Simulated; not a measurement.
## Molecular dynamics of Na3Y4S8, charge -1

input.yaml

```yaml
accuracy: low
crystal:
  lattice:
    - [-4.015276, -2.318221, 6.666868]
    - [4.015276, -2.318221, 6.666868]
    - [0.0, 4.636441, 6.666868]
  atoms:
    - { symbol: Na, position: [-0.04849622, 0.06368402, -0.03665301] }
    - { symbol: "Y", position: [0.48838512, 0.5461206, 0.49751333] }
    - { symbol: S, position: [0.26370832, 0.20626134, 0.25969113] }
    - { symbol: S, position: [0.74741659, 0.74337927, 0.7865872] }
    - { symbol: Na, position: [0.50632838, 0.48590567, 0.04724073] }
    - { symbol: "Y", position: [0.01471523, -0.01819436, 0.49129544] }
    - { symbol: S, position: [0.76339708, 0.7534705, 0.21705095] }
    - { symbol: S, position: [0.26318729, 0.25149776, 0.76559686] }
    - { symbol: "Y", position: [0.00332153, 0.47879556, -0.00139578] }
    - { symbol: S, position: [0.73898346, 0.25763522, 0.72163061] }
    - { symbol: S, position: [0.27044558, 0.76181889, 0.24621404] }
    - { symbol: Na, position: [-0.01908591, 0.49675292, 0.50538456] }
    - { symbol: "Y", position: [0.49999222, -0.01523632, 0.00985869] }
    - { symbol: S, position: [0.24548386, 0.74917296, 0.72921505] }
    - { symbol: S, position: [0.73351503, 0.26714411, 0.27012661] }
total_charge: -1
basis:
  ecutwfc: 420.0
kpoints:
  mp_grid: { grid: [2, 2, 2] }
hamiltonian:
  xc: pbe
scf:
  occupations: { method: fermi_dirac, width: 0.05 }
  lower_state_search: "off"
md:
  timestep: 2
  n_steps: 400
  ensemble: nvt_nose_hoover
  temperature: 1120.0
  initial_velocities: maxwell_boltzmann
  seed: 888910
  nose_hoover: { tau: 100.0, chain_length: 3 }
```

Run as:

```bash
$ dft run input.yaml --threads 2 --pin off --max-ram 5120MiB --backend cpu --events-out ev --progress --plain --runs-dir out
```

It goes on from the last frame of an earlier run, with new velocities.

Output, in part (step lines):

```
md step     0: t =     0.00 fs  T =  1120.0 K  F+E_penalty+E_count = -27090.86304466 eV  E_kin = 2.026797 eV  conserved = -27088.83624787 eV  (9 SCF iters)
md step     1: t =     2.00 fs  T =  1135.7 K  F+E_penalty+E_count = -27090.89140321 eV  E_kin = 2.055156 eV  conserved = -27088.83624386 eV  (7 SCF iters)
md step     2: t =     4.00 fs  T =  1149.5 K  F+E_penalty+E_count = -27090.91643420 eV  E_kin = 2.080151 eV  conserved = -27088.83625478 eV  (7 SCF iters)
md step     3: t =     6.00 fs  T =  1161.2 K  F+E_penalty+E_count = -27090.93781666 eV  E_kin = 2.101437 eV  conserved = -27088.83628151 eV  (7 SCF iters)
md step     4: t =     8.00 fs  T =  1170.7 K  F+E_penalty+E_count = -27090.95501047 eV  E_kin = 2.118457 eV  conserved = -27088.83632281 eV  (7 SCF iters)
md step     5: t =    10.00 fs  T =  1177.3 K  F+E_penalty+E_count = -27090.96728003 eV  E_kin = 2.130464 eV  conserved = -27088.83637566 eV  (3 SCF iters)
md step     6: t =    12.00 fs  T =  1180.7 K  F+E_penalty+E_count = -27090.97374388 eV  E_kin = 2.136570 eV  conserved = -27088.83643610 eV  (3 SCF iters)
md step     7: t =    14.00 fs  T =  1180.2 K  F+E_penalty+E_count = -27090.97344293 eV  E_kin = 2.135814 eV  conserved = -27088.83649962 eV  (2 SCF iters)
[... lines left out ...]
md step   399: t =   798.00 fs  T =  1578.3 K  F+E_penalty+E_count = -27089.38816832 eV  E_kin = 2.856081 eV  conserved = -27088.83545228 eV  (3 SCF iters)
md step   400: t =   800.00 fs  T =  1589.4 K  F+E_penalty+E_count = -27089.40677673 eV  E_kin = 2.876285 eV  conserved = -27088.83557331 eV  (7 SCF iters)
```

The steps, from the saved trajectory:

| time (fs) | T (K) | potential energy less start (eV) | conserved less start (meV/atom) |
| --- | --- | --- | --- |
| 0 | 1120 | 0.000 | 0.00 |
| 26 | 1076 | 0.075 | -0.02 |
| 52 | 741 | 0.693 | 0.06 |
| 78 | 1062 | 0.195 | -0.04 |
| 104 | 618 | 1.124 | 0.09 |
| 130 | 1041 | 0.566 | 0.01 |
| 156 | 1492 | 0.177 | 0.02 |
| 182 | 1322 | 0.792 | 0.05 |
| 208 | 861 | 1.763 | 0.11 |
| 234 | 1234 | 1.193 | 0.02 |
| 260 | 1430 | 0.921 | 0.04 |
| 286 | 1331 | 1.089 | 0.05 |
| 312 | 1307 | 1.073 | 0.07 |
| 338 | 1267 | 1.045 | 0.04 |
| 364 | 1181 | 1.089 | 0.07 |
| 390 | 1478 | 0.405 | -0.04 |
| 416 | 1134 | 0.828 | 0.04 |
| 442 | 996 | 0.921 | 0.01 |
| 468 | 935 | 0.936 | 0.04 |
| 494 | 1224 | 0.338 | -0.08 |
| 520 | 1017 | 0.647 | 0.04 |
| 546 | 1257 | 0.149 | -0.03 |
| 572 | 944 | 0.643 | 0.02 |
| 598 | 743 | 0.976 | 0.01 |
| 624 | 878 | 0.765 | 0.00 |
| 650 | 1360 | 0.039 | -0.05 |
| 676 | 1026 | 0.872 | 0.03 |
| 702 | 1044 | 1.171 | 0.06 |
| 728 | 1676 | 0.680 | 0.05 |
| 754 | 1519 | 1.396 | 0.10 |
| 780 | 1293 | 1.944 | 0.15 |

The run went to its last step. The conserved energy stayed within 0.19 meV per atom of its start (net change 0.045 meV per atom), so the integration is sound. A run of 0.8 ps of so small a system gives no equilibrium averages. Limits of this set-up: no spin, though dangling bonds at a vacancy may carry it, a small cell, in which the defect meets its images, a typed lattice constant that wasn't relaxed here, low accuracy level, charged cell in a uniform background, uncorrected.

Mean squared displacements from the first frame to the last, about the centre of mass: Na 0.48 Å², Y 0.18 Å², S 0.18 Å².

Last frame:

```xyz
15
Lattice="-4.0153 -2.3182 6.6669 4.0153 -2.3182 6.6669 0.0000 4.6364 6.6669" Properties=species:S:1:pos:R:3
Na -0.442 -0.231 -0.082
Y -0.174 0.173 9.962
S 0.185 0.005 4.665
S 0.174 -0.122 15.172
Na -0.190 -1.796 6.223
Y 0.178 2.252 3.353
S -0.215 -2.205 11.500
S 0.031 2.491 8.684
Y 2.262 -1.440 3.416
S -2.298 1.456 11.628
S 1.966 -1.036 8.932
Na 2.066 1.323 6.761
Y -2.096 -1.167 3.129
S 1.676 1.006 11.721
S -1.579 -1.417 8.401
```

Run time: 24 min on 2 threads of Arm Neoverse V1 (shared host), peak memory 0.92 GiB.
